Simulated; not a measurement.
# Magnesium, dhcp under PBEsol: from relaxation to bulk modulus

The plan for magnesium in the dhcp structure: relax it, solve it on a dense k-mesh, then scale the cell to 7 volumes from 88 to 112 % of the relaxed one and try a fit of the equation of state. Spin polarisation is left out. The k-meshes are 11×11×3 for the relaxation; 15×15×4 for the dense run; 13×13×4 for the volumes.

Computed with an electronic-structure code (DFT PBEsol, plane waves (420 eV) with PAW, scalar-relativistic; the PAW data stem from PBE, with regenerated cores, unless a step says otherwise).

### Step 1. The starting structure

Symmetry: P6_3/mmc, No. 194, hexagonal system. The conventional cell has a = 3.203 Å, b = 3.203 Å, c = 10.461 Å, α = 90.00°, β = 90.00°, γ = 120.00°. Around Mg (site symmetry -3m) lie 12 Mg at 3.20 Å. Around Mg (site symmetry -6m2) lie 12 Mg at 3.20 Å.

Structure file:

```
CELL_PARAMETERS angstrom
3.20305 0.00000 0.00000
-1.60153 2.77392 0.00000
0.00000 0.00000 10.46117
ATOMIC_POSITIONS crystal
Mg 0.00000 0.00000 0.00000
Mg 0.00000 0.00000 0.50000
Mg 0.33333 0.66667 0.25000
Mg 0.66667 0.33333 0.75000
```

### Step 2. Relaxation of the cell

input.yaml reads:

```yaml
crystal:
  lattice:
    - [3.2030520135, 0.0, 0.0]
    - [-1.6015260067, 2.7739244133, 0.0]
    - [0.0, 0.0, 10.461167876]
  atoms:
    - { symbol: Mg, position: [0.0, 0.0, 0.0] }
    - { symbol: Mg, position: [0.0, 0.0, 0.5] }
    - { symbol: Mg, position: [0.3333333333, 0.6666666667, 0.25] }
    - { symbol: Mg, position: [0.6666666667, 0.3333333333, 0.75] }
hamiltonian:
  xc: pbesol
  pseudopotentials:
    kind: paw
    paw:
      Mg: "pseudopotentials/Mg.paw"
basis:
  ecutwfc: 420
  fft_grid_basis: typed
kpoints:
  mp_grid: { grid: [11, 11, 3], shift: [0, 0, 0] }
magnetization:
  spin_polarized: false
scf:
  occupations: { method: fermi_dirac, width: 0.1 }
relax:
  max_steps: 60
  f_tol: 0.01
  cell: {}
```

After this run come: The energy on a finer k-mesh; Equation of state: 88 %; Equation of state: 92 %; Equation of state: 96 %; Equation of state: 100 %; Equation of state: 104 %; Equation of state: 108 %; Equation of state: 112 %.

Q: Predict the outcome of this session. Wanted: space group; conventional cell; volume; shortest distance; gap on the mesh; relative to hcp; V₀, B₀, B₀′.

As calculated:

| quantity | value |
| --- | --- |
| space group (spins left aside) | P6_3/mmc (No. 194) |
| conventional cell | a = 3.176 Å, c = 10.331 Å (c/a = 3.252) |
| volume | 22.566 Å³/atom |
| shortest distance | 3.168 Å |
| gap on the mesh | none (levels filled in part) |
| relative to hcp | +5 meV/atom |
| V₀, B₀, B₀′ | 22.612 Å³/atom, 37 GPa, 4.0 |

The relaxation shrank the cell by 2.9 % in volume. Against the reference form of magnesium (hcp, computed apart with the same settings) it stands 5 meV/atom higher. Levels at the Fermi energy are filled in part, as in a metal. The fitted modulus is 37 GPa; letting shape and positions relax at each volume could only lower it. The symmetry was held, so the structure may be unstable against distortions that break it.

**Sources of the measured values.**

Magnesium, hexagonal close-packed (P6₃/mmc)

Q: What is the spacing of the hexagonal planes?
A: STEM fringes in the Mg layers of a Mg/Co multilayer give c/2 = 0.26 ± 0.01 nm, matching bulk Mg [3]. This agrees with the hexagonal close-packed structure but is too coarse to test a computed c.

Q: How stiff is it?
A: Nanoindentation of a diamond-polished polycrystal gives a Young modulus of 38 ± 2 GPa [2], below the usual 45 GPa or so.

Q: How well does it conduct?
A: At room temperature, a film on glass has a resistivity of 5.69 ± 0.06 μΩ cm, above the usual 4.4 μΩ cm or so, probably because of surface oxide or impurities [1]. Phonons and defects supply all of this, so a static, perfect crystal would show none.

Q: What do core-level spectra show?
A: XPS of an argon-sputtered film puts Mg 2p at 48.7 eV [6], a doubtful value about 1 eV below the usual one. In ball-milled Mg(B₃H₈)₂–MgH₂, a small, broad X-ray absorption peak near 1300 eV is assigned to metallic Mg at the surface [5].

Q: How does its deposition compare with sodium's?
A: In tetrahydrofuran, cyclic voltammetry places Mg deposition 0.57 V above that of Na [4], which is not a difference of standard potentials.

Sources

[1] "The highly tunable Mg-Ni-H switchable mirror system" (2005, arXiv:cond-mat/0503147)
[2] "Enhancing Magnesium Bioactivity for Biomedical Applications: Effects of Laser Texturing and Sandblasting on Surface Properties" (2024, doi:10.3390/ma17204978)
[3] "Investigation of the thermal stability of Mg/Co periodic multilayers for EUV applications" (2011, arXiv:1112.1292)
[4] "Magnesium-Sodium Hybrid Battery With High Voltage, Capacity and Cyclability" (2018, doi:10.3389/fchem.2018.00611)
[5] "Thermal Conversion of Unsolvated Mg(B3H8)2 to BH4– in the Presence of MgH2" (2021, doi:10.1021/acsaem.1c00159)
[6] "Destabilized Passivation Layer on Magnesium-Based Intermetallics as Potential Anode Active Materials for Magnesium Ion Batteries" (2019, doi:10.3389/fchem.2019.00007)

Timing: 9 timed runs behind this (inputs of 4 atoms) took 1.2 to 3 s of wall time each (median 1.3 s), on 2 threads of Intel Xeon 6975P-C (Granite Rapids). Of these: PBEsol equation of state (7 runs), 1.3 to 1.7 s each; PBEsol relaxation, 3 s. Each time covers all that its run computed. The hosts were shared with other jobs. The program was a development build.
